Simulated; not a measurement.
# Sc3B2Sb: what a guessed cell relaxes into, part 3 of 4

The task: take a trial cell of Sc3B2Sb to zero force and stress.

DFT PBE, scalar-relativistic, plane waves, PAW. Earlier steps stand in the parts before.

## 4. Spin check on a coarse mesh

input.yaml

```yaml
crystal:
  lattice:
    - [3.3587400279, 1.9391694592, 3.4777287903]
    - [-3.3587400279, 1.9391694592, 3.4777287903]
    - [0.0, -3.8783389185, 3.4777287903]
  atoms:
    - { symbol: Sc, position: [0.5, 0.0, 0.0], spin: 1.0 }
    - { symbol: Sc, position: [0.0, 0.5, 0.0], spin: 1.0 }
    - { symbol: Sc, position: [0.0, 0.0, 0.5], spin: 1.0 }
    - { symbol: B, position: [0.4218552234, 0.4218552234, 0.4218552234] }
    - { symbol: B, position: [0.5781447766, 0.5781447766, 0.5781447766] }
    - { symbol: Sb, position: [0.0, 0.0, 0.0] }
basis:
  ecutwfc: 420
kpoints:
  mp_grid: { grid: [3, 3, 3] }
hamiltonian:
  xc: pbe
scf:
  occupations: { method: gaussian, width: 0.1 }
  lower_state_search: "off"
output:
  forces: true
  stress: true
  eigenvalues: true
  populations: true
magnetization:
  spin_polarized: true
```

Command:

```bash
$ dft run input.yaml --threads 1 --pin off --max-ram 2560MiB --backend cpu --events-out ev --progress --plain --runs-dir out
```

Standard output, shortened:

```text
[...]
SCF converged after 19 iterations
Magnetization: 0.6965 μB (27.3483 up, 26.6517 down)
Absolute magnetization: 0.8072 μB (∫|ρ↑−ρ↓|, with the PAW one-centre terms)
Spin contamination: 0.0202 ħ² per cell (⟨S²⟩ above its minimum at these occupations)
[...]
       -0.000000       0.000000      -0.551995
  P = ⅓ Tr σ = -0.2821 GPa (-2.821 kbar)
--- Band table (eV; the first three rows and the last of 12) ---
[...]
--- Löwdin populations: 6 sites ---
  site symbol       q [e]    m [muB]
     0     Sc     10.3576     0.2440
     1     Sc     10.3576     0.2440
     2     Sc     10.3576     0.2440
     3      B      3.6762    -0.0260
     4      B      3.6762    -0.0260
     5     Sb     15.2978    -0.0166
  spilling = 0.005130 (of n_electrons = 54.000000)
```

Wall time 14 s (1 thread of Intel Xeon at 2.50GHz (Skylake/Cascade Lake), shared host); peak memory 0.45 GiB.

Per atom:

| atom | moment in the atom's sphere (μB) | Löwdin electrons |
| --- | --- | --- |
| Sc1 | 0.14 | 10.36 |
| Sc2 | 0.14 | 10.36 |
| Sc3 | 0.14 | 10.36 |
| B4 | -0.01 | 3.68 |
| B5 | -0.01 | 3.68 |
| Sb6 | 0.00 | 15.30 |

The Löwdin counts miss 0.28 of the 54 electrons, which the atomic orbitals do not span, so they are no charges.

The same cell is solved with trial moments on Sc. The largest site moment that stays is 0.14 μB and the cell's total 0.70 μB. The workflow keeps spin only above 0.25 μB on a site, so the next run goes without spin, although a moment survived, so a magnetic state may lie a little lower.

## 5. Final relaxation

The end of the coarse run is made exact in the group found at a tolerance of 0.06 Å and reduced to its primitive cell.

input.yaml

```yaml
crystal:
  lattice:
    - [3.3587400279, 1.9391694592, 3.4777287903]
    - [-3.3587400279, 1.9391694592, 3.4777287903]
    - [0.0, -3.8783389185, 3.4777287903]
  atoms:
    - { symbol: Sc, position: [0.5, 0.0, 0.0] }
    - { symbol: Sc, position: [0.0, 0.5, 0.0] }
    - { symbol: Sc, position: [0.0, 0.0, 0.5] }
    - { symbol: B, position: [0.4218552234, 0.4218552234, 0.4218552234] }
    - { symbol: B, position: [0.5781447766, 0.5781447766, 0.5781447766] }
    - { symbol: Sb, position: [0.0, 0.0, 0.0] }
basis:
  ecutwfc: 420
kpoints:
  mp_grid: { grid: [6, 6, 6] }
hamiltonian:
  xc: pbe
scf:
  occupations: { method: gaussian, width: 0.1 }
output:
  forces: true
  stress: true
  eigenvalues: true
  write_density: true
  write_potential: true
  elf: true
  volumetric_format: npy
relax:
  adjacent_minimum: "off"
  f_tol: 0.01
  max_steps: 80
  cell: { stress_tol: 0.05 }
```

Command:

```bash
$ dft run input.yaml --threads 1 --pin off --max-ram 2560MiB --backend cpu --events-out ev --progress --plain --runs-dir out
```

Standard output:

```text
Warning: RAYON_NUM_THREADS=1 ignored (pool sized by the plan → 1); use --threads N
[... 10 set-up lines as earlier in the session ...]
Crystal: 6 atoms, lattice volume = 135.906 Å³
Basis set: ecut = 420 eV, 2651 PW (Γ), exchange–correlation on 72×72×72 points (8 copies of the dense FFT grid, shifted against one another)
Bands: 33, of which v1, the nominal top of the filled ones, is band 27 counted from 1 (26 counted from 0)
[... 1 set-up line as earlier in the session ...]
Space group: R-3m (ITA 166), of the structure as read, at distance tolerance 5.1e-5 Å
k-points: 32 of 216
[... 10 set-up lines as earlier in the session ...]
SCF iter   1: F=—  HF=-13200.001052 eV  |F-HF|=—  |Δ(HF+E_count)|=         —  Δρ=3.68e-3  dr2=2.72e-2  ethr=1.77e-3  ⟨swp⟩=5.9  Hψ=4733  notcnv=0
preconditioner: auto → Kerker (q_TF=auto, 2.339 Å⁻¹)  [metal: Δε(μ)=0.012 eV  Ē_g=4.573 eV  σ=0.100 eV  W_gap=0.07  n_scr=26 (ndim 8)  ℏωp=14.2 eV  f_vac=0.000  D(μ)=5.30/eV (n_scr^D=50)]
SCF iter   2: F=—  HF=-13199.998512 eV  |F-HF|=—  |Δ(HF+E_count)|=   2.54e-3  Δρ=2.21e-3  dr2=1.01e-2  ethr=5.03e-5  ⟨swp⟩=1.9  Hψ=1407  notcnv=0  defer=2
SCF iter   3: F=—  HF=-13199.997216 eV  |F-HF|=—  |Δ(HF+E_count)|=   1.30e-3  Δρ=4.91e-4  dr2=8.77e-4  ethr=1.87e-5  ⟨swp⟩=2.0  Hψ=1369  notcnv=0  defer=2
SCF iter   4: F=—  HF=-13199.997114 eV  |F-HF|=—  |Δ(HF+E_count)|=   1.02e-4  Δρ=1.54e-4  dr2=5.38e-5  ethr=1.62e-6  ⟨swp⟩=2.0  Hψ=1306  notcnv=0  defer=2
SCF iter   5: F=—  HF=-13199.996920 eV  |F-HF|=—  |Δ(HF+E_count)|=   1.94e-4  Δρ=4.77e-5  dr2=3.77e-6  ethr=9.97e-8  ⟨swp⟩=2.0  Hψ=1364  notcnv=0  defer=2
SCF iter   6: F=—  HF=-13199.996920 eV  |F-HF|=—  |Δ(HF+E_count)|=   8.13e-7  Δρ=9.59e-6  dr2=1.67e-7  ethr=6.98e-9  ⟨swp⟩=2.0  Hψ=1357  notcnv=0  defer=2
SCF iter   7: F=-13199.996920 eV  HF=-13199.996920 eV  |F-HF|=7.50e-9  |Δ(HF+E_count)|=   1.95e-8  Δρ=3.10e-6  dr2=1.69e-8  ethr=1.85e-10  ⟨swp⟩=13.1  Hψ=7243  notcnv=0
SCF 1 converged in 7 iterations: F = -13199.996920 eV  dr2 = 1.69e-8
relax step   1: F+E_penalty+E_count = -13199.99692039 eV  Δ(F+E_penalty+E_count) = +0.000e0 eV  max|allowed force component| = 2.746e-2 eV/Å  Δτ_max = 0.0000 Å  P = -0.196 GPa  Ω = 135.906 Å³  (7 SCF iters, dr2 threshold 1.00e-7 eV, accepted)
Crystal: 6 atoms, lattice volume = 135.134 Å³
Basis set: ecut = 420 eV, 2639 PW (Γ), exchange–correlation on 72×72×72 points (8 copies of the dense FFT grid, shifted against one another)
[... 2 set-up lines as earlier in the session ...]
iter 1 solved again at ethr=4.71e-7 eV; its pass at ethr=3.10e-3 eV (dr2=2.54e-4 eV) is discarded
SCF iter   1: F=—  HF=-13199.997497 eV  |F-HF|=—  |Δ(HF+E_count)|=         —  Δρ=2.93e-4  dr2=2.22e-4  ethr=4.71e-7  ⟨swp⟩=2.2  Hψ=5706  notcnv=0
preconditioner: auto → Kerker (q_TF=auto, 2.342 Å⁻¹)  [metal: Δε(μ)=0.007 eV  Ē_g=4.622 eV  σ=0.100 eV  W_gap=0.04  n_scr=26 (ndim 8)  ℏωp=14.3 eV  f_vac=0.000  D(μ)=5.24/eV (n_scr^D=50)]
SCF iter   2: F=—  HF=-13199.997280 eV  |F-HF|=—  |Δ(HF+E_count)|=   2.17e-4  Δρ=1.65e-4  dr2=7.53e-5  ethr=4.10e-7  ⟨swp⟩=1.3  Hψ=1067  notcnv=0
SCF iter   3: F=—  HF=-13199.997261 eV  |F-HF|=—  |Δ(HF+E_count)|=   1.87e-5  Δρ=4.08e-5  dr2=6.60e-6  ethr=1.39e-7  ⟨swp⟩=2.0  Hψ=1332  notcnv=0
SCF iter   4: F=—  HF=-13199.997260 eV  |F-HF|=—  |Δ(HF+E_count)|=   1.41e-6  Δρ=1.49e-5  dr2=4.78e-7  ethr=1.22e-8  ⟨swp⟩=2.0  Hψ=1364  notcnv=0
iter 5 did not close the SCF: its close was put off for the readings that it lacked (scf_convergence_deferred on its scf_iter line)
SCF iter   5: F=-13199.997260 eV  HF=-13199.997260 eV  |F-HF|=2.26e-9  |Δ(HF+E_count)|=   3.79e-8  Δρ=3.44e-6  dr2=1.48e-8  ethr=8.86e-10  ⟨swp⟩=2.6  Hψ=1895  notcnv=0
SCF iter   6: F=-13199.997260 eV  HF=-13199.997260 eV  |F-HF|=1.53e-10  |Δ(HF+E_count)|=   1.98e-9  Δρ=1.03e-6  dr2=1.69e-9  ethr=2.74e-11  ⟨swp⟩=6.0  Hψ=6207  notcnv=0
SCF 2 converged in 6 iterations: F = -13199.997260 eV  dr2 = 1.69e-9
relax step   2: F+E_penalty+E_count = -13199.99725985 eV  Δ(F+E_penalty+E_count) = -3.395e-4 eV  max|allowed force component| = 5.072e-3 eV/Å  Δτ_max = 0.0018 Å  P = +0.166 GPa  Ω = 135.134 Å³  energy of the carried Pulay correction = +2.470e-4 eV  (6 SCF iters, dr2 threshold 2.32e-7 eV, accepted)
Crystal: 6 atoms, lattice volume = 135.522 Å³
iter 1 solved again at ethr=1.96e-7 eV; its pass at ethr=3.10e-3 eV (dr2=1.06e-4 eV) is discarded
SCF iter   1: F=—  HF=-13199.997588 eV  |F-HF|=—  |Δ(HF+E_count)|=         —  Δρ=1.59e-4  dr2=9.58e-5  ethr=1.96e-7  ⟨swp⟩=2.2  Hψ=5655  notcnv=0
preconditioner: auto → Kerker (q_TF=auto, 2.340 Å⁻¹)  [metal: Δε(μ)=0.005 eV  Ē_g=4.617 eV  σ=0.100 eV  W_gap=0.03  n_scr=26 (ndim 8)  ℏωp=14.3 eV  f_vac=0.000  D(μ)=5.28/eV (n_scr^D=50)]
SCF iter   2: F=—  HF=-13199.997389 eV  |F-HF|=—  |Δ(HF+E_count)|=   1.99e-4  Δρ=8.25e-5  dr2=2.58e-5  ethr=1.77e-7  ⟨swp⟩=1.9  Hψ=1126  notcnv=0
SCF iter   3: F=—  HF=-13199.997382 eV  |F-HF|=—  |Δ(HF+E_count)|=   6.22e-6  Δρ=2.36e-5  dr2=2.12e-6  ethr=4.78e-8  ⟨swp⟩=2.0  Hψ=1319  notcnv=0
SCF iter   4: F=—  HF=-13199.997382 eV  |F-HF|=—  |Δ(HF+E_count)|=   5.51e-7  Δρ=7.57e-6  dr2=1.38e-7  ethr=3.93e-9  ⟨swp⟩=2.0  Hψ=1379  notcnv=0
iter 5 did not close the SCF: its close was put off for the readings that it lacked (scf_convergence_deferred on its scf_iter line)
SCF iter   5: F=-13199.997382 eV  HF=-13199.997382 eV  |F-HF|=2.70e-9  |Δ(HF+E_count)|=   1.70e-8  Δρ=2.33e-6  dr2=8.16e-9  ethr=2.56e-10  ⟨swp⟩=2.0  Hψ=1611  notcnv=0
SCF iter   6: F=-13199.997382 eV  HF=-13199.997382 eV  |F-HF|=5.09e-11  |Δ(HF+E_count)|=  4.93e-10  Δρ=6.47e-7  dr2=7.61e-10  ethr=1.51e-11  ⟨swp⟩=5.8  Hψ=5966  notcnv=0
SCF 3 converged in 6 iterations: F = -13199.997382 eV  dr2 = 7.61e-10
relax step   3: F+E_penalty+E_count = -13199.99738174 eV  Δ(F+E_penalty+E_count) = -1.219e-4 eV  max|allowed force component| = 4.735e-3 eV/Å  Δτ_max = 0.0002 Å  P = +0.007 GPa  Ω = 135.522 Å³  energy of the carried Pulay correction = +1.227e-4 eV  (6 SCF iters, dr2 threshold 8.05e-8 eV, accepted)
[... 12 lines left out ...]
relax step   4: F+E_penalty+E_count = -13199.99742219 eV  Δ(F+E_penalty+E_count) = -4.044e-5 eV  max|allowed force component| = 1.522e-3 eV/Å  Δτ_max = 0.0008 Å  P = -0.014 GPa  Ω = 135.624 Å³  energy of the carried Pulay correction = +9.009e-5 eV  (7 SCF iters, accepted)
[... 11 lines left out ...]
relax step   5: F+E_penalty+E_count = -13199.99757193 eV  Δ(F+E_penalty+E_count) = -1.497e-4 eV  max|allowed force component| = 2.622e-2 eV/Å  Δτ_max = 0.0058 Å  P = -0.038 GPa  Ω = 135.972 Å³  energy of the carried Pulay correction = -2.091e-5 eV  (6 SCF iters, dr2 threshold 6.97e-9 eV, accepted)
[... 12 lines left out ...]
relax step   6: F+E_penalty+E_count = -13199.99764464 eV  Δ(F+E_penalty+E_count) = -7.272e-5 eV  max|allowed force component| = 2.803e-2 eV/Å  Δτ_max = 0.0051 Å  P = -0.018 GPa  Ω = 136.119 Å³  energy of the carried Pulay correction = -6.774e-5 eV  (6 SCF iters, dr2 threshold 4.30e-8 eV, accepted)
[... 12 lines left out ...]
relax step   7: F+E_penalty+E_count = -13199.99767658 eV  Δ(F+E_penalty+E_count) = -3.194e-5 eV  max|allowed force component| = 1.332e-2 eV/Å  Δτ_max = 0.0045 Å  P = +0.002 GPa  Ω = 136.195 Å³  energy of the carried Pulay correction = -9.188e-5 eV  (6 SCF iters, dr2 threshold 4.91e-8 eV, accepted)
[... 11 lines left out ...]
relax step   8: F+E_penalty+E_count = -13199.99767891 eV  Δ(F+E_penalty+E_count) = -2.328e-6 eV  max|allowed force component| = 2.206e-3 eV/Å  Δτ_max = 0.0011 Å  P = +0.001 GPa  Ω = 136.206 Å³  energy of the carried Pulay correction = -9.563e-5 eV  (6 SCF iters, dr2 threshold 1.11e-8 eV, accepted)
Initial wavefunctions: pseudopotential atomic-orbital guess (no wavefunctions were taken with the density)
iter 1 solved again at ethr=3.81e-7 eV; its pass at ethr=3.10e-3 eV (dr2=2.06e-4 eV) is discarded
SCF iter   1: F=—  HF=-13199.997934 eV  |F-HF|=—  |Δ(HF+E_count)|=         —  Δρ=3.85e-5  dr2=2.14e-7  ethr=3.81e-7  ⟨swp⟩=3.9  Hψ=7459  notcnv=0
eigensolver tolerance schedule: the retry pair's looser diagonalisation over-reported the residual by 959.15 of it (diagonalisation noise at 0.13 of the residual, at the tolerance the schedule requests for it); recorded, not acted on — ethr = c·dr2/N_el stays at c = 1.0e-1
preconditioner: auto → Kerker (q_TF=auto, 2.338 Å⁻¹)  [metal: Δε(μ)=0.026 eV  Ē_g=4.602 eV  σ=0.100 eV  W_gap=0.14  n_scr=26 (ndim 8)  ℏωp=14.2 eV  f_vac=0.000  D(μ)=5.46/eV (n_scr^D=50)]
SCF iter   2: F=—  HF=-13199.997749 eV  |F-HF|=—  |Δ(HF+E_count)|=   1.85e-4  Δρ=2.02e-5  dr2=5.69e-8  ethr=3.97e-10  ⟨swp⟩=3.6  Hψ=2219  notcnv=0
SCF iter   3: F=—  HF=-13199.997749 eV  |F-HF|=—  |Δ(HF+E_count)|=   6.16e-7  Δρ=1.27e-6  dr2=6.82e-10  ethr=1.05e-10  ⟨swp⟩=3.0  Hψ=2048  notcnv=0
SCF iter   4: F=—  HF=-13199.997749 eV  |F-HF|=—  |Δ(HF+E_count)|=   1.30e-9  Δρ=2.31e-7  dr2=6.58e-11  ethr=1.26e-12  ⟨swp⟩=2.0  Hψ=1351  notcnv=0
iter 5 did not close the SCF: its close was put off for the readings that it lacked (scf_convergence_deferred on its scf_iter line)
SCF iter   5: F=-13199.997749 eV  HF=-13199.997749 eV  |F-HF|=5.46e-12  |Δ(HF+E_count)|=  1.64e-11  Δρ=5.88e-8  dr2=6.75e-12  ethr=1.00e-12  ⟨swp⟩=1.0  Hψ=1056  notcnv=0
iter 6 did not close the SCF: its close was put off for the readings that it lacked (scf_convergence_deferred on its scf_iter line)
SCF iter   6: F=-13199.997749 eV  HF=-13199.997749 eV  |F-HF|=5.46e-12  |Δ(HF+E_count)|=  3.64e-12  Δρ=1.78e-8  dr2=6.78e-13  ethr=1.00e-12  ⟨swp⟩=1.0  Hψ=1056  notcnv=0
iter 7 did not close the SCF: its close was put off for the readings that it lacked (scf_convergence_deferred on its scf_iter line)
SCF iter   7: F=-13199.997749 eV  HF=-13199.997749 eV  |F-HF|=0.00e0  |Δ(HF+E_count)|=  1.82e-12  Δρ=5.75e-9  dr2=6.16e-14  ethr=1.00e-12  ⟨swp⟩=1.0  Hψ=1056  notcnv=0
iter 8 did not close the SCF: its close was put off for the readings that it lacked (scf_convergence_deferred on its scf_iter line)
SCF iter   8: F=-13199.997749 eV  HF=-13199.997749 eV  |F-HF|=0.00e0  |Δ(HF+E_count)|=    0.00e0  Δρ=1.62e-9  dr2=3.05e-15  ethr=1.00e-12  ⟨swp⟩=1.0  Hψ=1056  notcnv=0
SCF iter   9: F=-13199.997749 eV  HF=-13199.997749 eV  |F-HF|=1.82e-12  |Δ(HF+E_count)|=  1.82e-12  Δρ=5.14e-10  dr2=5.58e-16  ethr=1.00e-12  ⟨swp⟩=3.2  Hψ=3013  notcnv=0
SCF 9 converged in 9 iterations: F = -13199.997749 eV  dr2 = 5.58e-16
relax step   9: F+E_penalty+E_count = -13199.99774937 eV  Δ(F+E_penalty+E_count) = -7.046e-5 eV  max|allowed force component| = 1.847e-3 eV/Å  Δτ_max = 0.0000 Å  P = +0.001 GPa  Ω = 136.206 Å³  stress off target by 1.22e-3 GPa  SCF on the basis re-selected at this cell (its energy is not comparable with the rows above)  (9 SCF iters)
basis re-selected at this cell: Δ(F+E_penalty+E_count) = -7.046e-5 eV, ΔP = -0.000 GPa vs the last step (what re-selecting the basis moved, of the pressure what is left beyond the Pulay correction that the steps carried, after the strain that the cell walked since its last selection, with what the two solves' SCF thresholds leave and, on support functions, any second-order correction that the steps lacked; it is no measure of the basis error at this ecutwfc). This SCF's stress stands 1.22e-3 GPa from its target on what of the cell is left free (relax.cell.stress_tol is 5.00e-2 GPa) and its largest allowed force component is 1.85e-3 eV/Å (relax.f_tol is 1.00e-2 eV/Å): within both
SCF converged after 9 iterations
Free energy (F): -13199.997749 eV
Harris-Foulkes:  -13199.997749 eV  (|F-HF|=1.82e-12)
Internal energy: -13199.970448 eV  (E = F + TS)
E sigma→0 (E₀):  -13199.984099 eV
Entropy (-TS):   -0.027301 eV (-4.550 meV/atom)
Fermi energy:    7.986690 eV
--- Per-component energies (eV) ---
  E_band       = -755.043557
  E_kinetic    = 1074.661463
  E_local      = -5278.698276  (includes V_loc(G=0)·N_el)
  E_nonlocal   = 640.227361
  E_hartree    = 2107.668763
  E_xc         = -510.874513
  E_vxc        = -553.752007  (∫ρ·V_xc dr)
  E_paw        = -7601.630945  (= ΣΔE_a)
  E_vpaw       = -852.819648  (= ΣTr[D̂ρ^β])
  E_aug_tail   = 0.000023  (compensation charges beyond the density's cutoff)
  E_ewald      = -3631.324325
  E_smearing   = -0.027301  (= −TS)
  E_closure    = -0.000000  (closes the sum)
  Σ components = -13199.997749   (vs F -13199.997749, Δ=0.00e0)
--- Forces (eV/Å), atoms counted from 1 ---
  atom   1  Sc     0.00000000     0.00000000    -0.00000000
  atom   2  Sc    -0.00000000     0.00000000    -0.00000000
  atom   3  Sc     0.00000000    -0.00000000     0.00000000
  atom   4  B     -0.00000000     0.00000000    -0.00184733
  atom   5  B     -0.00000000    -0.00000000     0.00184733
  atom   6  Sb    -0.00000000     0.00000000    -0.00000000
  max |Σ_I F_I| component: 5.55e-17 eV/Å
--- Stress (GPa, compression-positive) ---
        0.001223      -0.000000       0.000000
       -0.000000       0.001223       0.000000
        0.000000       0.000000      -0.000818
  P = ⅓ Tr σ = 0.0005 GPa (0.005 kbar)
--- Band table (eV; the first three rows and the last of 32) ---
  k-point 0: bands = ["-42.2680", "-42.2466", "-42.2466", "-21.0486", "-21.0486", "-21.0118", "-20.9843", "-20.9843", "-20.9598", "-20.9476", "-20.9476", "-20.9180", "-20.9180", "-20.8925", "-20.8921", "-20.7918", "-20.7918", "-2.9679", "0.1316", "4.9142", "5.3230", "5.3230", "5.6593", "6.4987", "7.1190", "7.1190", "7.1922", "7.4090", "7.4090", "7.9987", "7.9987", "8.9336", "9.3287"]
  k-point 1: bands = ["-42.2666", "-42.2476", "-42.2465", "-21.2603", "-21.0511", "-21.0070", "-21.0040", "-20.9810", "-20.9509", "-20.9482", "-20.9379", "-20.9102", "-20.8901", "-20.8734", "-20.8232", "-20.7926", "-20.7018", "-2.8653", "0.1380", "4.6407", "5.1151", "5.2990", "5.4366", "6.3197", "6.9233", "6.9730", "7.3765", "7.4169", "7.6607", "8.0381", "8.4111", "9.1396", "9.3425"]
  k-point 2: bands = ["-42.2633", "-42.2504", "-42.2465", "-21.4403", "-21.0617", "-21.0287", "-21.0243", "-20.9895", "-20.9514", "-20.9484", "-20.9326", "-20.9082", "-20.8835", "-20.8392", "-20.7954", "-20.7919", "-20.5266", "-2.6355", "0.1290", "4.0814", "4.6676", "5.2542", "5.2924", "6.1516", "6.5798", "6.6280", "7.3750", "7.7860", "8.2832", "8.5472", "8.9286", "9.2502", "9.3568"]
  k-point 31: bands = ["-42.2631", "-42.2472", "-42.2472", "-21.5860", "-21.5860", "-21.2142", "-21.1105", "-21.1105", "-21.0011", "-20.8834", "-20.8315", "-20.8315", "-20.7846", "-20.7846", "-20.7406", "-20.3010", "-20.3010", "-1.5694", "0.3253", "2.9787", "3.6079", "3.6079", "4.3190", "5.9631", "5.9631", "6.4611", "8.2437", "8.2437", "8.5205", "8.8806", "8.8806", "9.2151", "9.7027"]
--- Relaxed structure (8 steps of the walk, 8 accepted, 1 SCFs on fresh bases) ---
  F+E_penalty+E_count = -13199.99774937 eV   max|allowed force component| = 1.847e-3 eV/Å   (the final SCF, on the basis selected at the relaxed cell)
  cell:  # Å, volume = 136.2064 Å³
    - [3.400582161954804, 1.9633270265897507, 3.400167744982442]
    - [-3.400582161954804, 1.9633270265897507, 3.400167744982442]
    - [-1.2688834922487292e-33, -3.926654053228386, 3.400167744954215]
  atoms:
    - { symbol: Sc, position: [0.5, -2.7755575615628914e-17, 0.0] }
    - { symbol: Sc, position: [-2.7755575615628914e-17, 0.5, 0.0] }
    - { symbol: Sc, position: [0.0, 0.0, 0.49999999999999994] }
    - { symbol: B, position: [0.4200474047562915, 0.4200474047562915, 0.4200474047562915] }
    - { symbol: B, position: [0.5799525952437082, 0.5799525952437082, 0.5799525952437083] }
    - { symbol: Sb, position: [-2.3814680293246327e-20, -2.3814680293245617e-20, -2.3814680292793773e-20] }
```

Wall time 2.8 min (1 thread of Intel Xeon at 2.50GHz (Skylake/Cascade Lake), shared host); peak memory 0.49 GiB.

The steps of the relaxation:

| step | E - E(step 1) (eV/cell) | largest force component (eV/Å) | pressure (GPa) | volume (Å³) |
| --- | --- | --- | --- | --- |
| 1 | 0.0000 | 0.0275 | -0.20 | 135.91 |
| 2 | -0.0003 | 0.0051 | 0.17 | 135.13 |
| 3 | -0.0005 | 0.0047 | 0.01 | 135.52 |
| 4 | -0.0005 | 0.0015 | -0.01 | 135.62 |
| 5 | -0.0007 | 0.0262 | -0.04 | 135.97 |
| 6 | -0.0007 | 0.0280 | -0.02 | 136.12 |
| 7 | -0.0008 | 0.0133 | 0.00 | 136.19 |
| 8 | -0.0008 | 0.0022 | 0.00 | 136.21 |
| 9 | -0.0008 | 0.0018 | 0.00 | 136.21 |

Step 1 is the start. Step 9 repeats the geometry before it on a plane-wave basis chosen anew for that cell, so its energy need not be comparable with the rows above.

Lengths and angles in the start's conventional setting:

|  | before | after | change |
| --- | --- | --- | --- |
| a (Å) | 6.717 | 6.801 | +1.2 % |
| b (Å) | 6.717 | 6.801 | +1.2 % |
| c (Å) | 10.433 | 10.201 | -2.2 % |
| volume (Å³/atom) | 22.65 | 22.70 | +0.2 % |
| shortest distance (Å) | 1.631 | 1.631 | 0.0 % |
| space group (0.01 Å) | R-3m | R-3m | same |

The run keeps the 12 symmetry operations of the start, so it could not have lowered the symmetry.

The maps below are laid out on this run's own conventional cell (a, b, c = 6.801, 6.801, 10.201 Å).

Density in a lattice plane of the grid's cell (edges 6.80 and 10.20 Å, at 0.000 of the third edge), which holds Sc and B and Sb.

Ten even steps from '0' (0.04 e/Å³) to '9' (23.19 e/Å³):
```
2100000000000001
0000000000000000
0000000000000000
0000000000000000
0000000000000000
0000000000000000
0000000000000000
0000000000000000
0000000111000000
0000000232000000
0000000111000000
0000000000000000
0000000000000000
0000000000000000
0000000000000000
0000000000000000
0000000000000000
0000000000000000
2100000000000001
9300000000000003
```
Columns run along the first of these edges and rows up along the second, over one cell in 16 and 20 even steps from the bottom left corner. Atoms in the plane (fractional): Sc at (0.50, 0.50), B at (1.00, 0.42), B at (1.00, 0.58), Sb at (0.00, 0.00).

ELF in the same plane.

Ten even steps from '0' (0.00) to '9' (0.94):
```
0245311121113542
4552000121000255
6521210121012125
4311100121001113
5520001222100025
9873112333211378
9985211111112589
1375210121012573
3575202777202575
9985205606502589
3575202777202575
1375210121012573
9985211111112589
9873112333211378
5520001222100025
4311100121001113
6521210121012125
4552000121000255
0245311121113542
0036521121125630
```
Columns run along the first of these edges and rows up along the second, over one cell in 16 and 20 even steps from the bottom left corner. Atoms in the plane (fractional): Sc at (0.50, 0.50), B at (1.00, 0.42), B at (1.00, 0.58), Sb at (0.00, 0.00).

Both are smooth fields of the valence electrons: close to the nuclei they are not physical.

Maxima of ELF outside the ion cores: 0.94 on the B–B line, 0.8 Å from B; 0.93 beside B, off the lines to its neighbours, 0.9 Å from B; 0.93 in the shell around B, 0.9 Å from B.

[end of part 3 of 4]
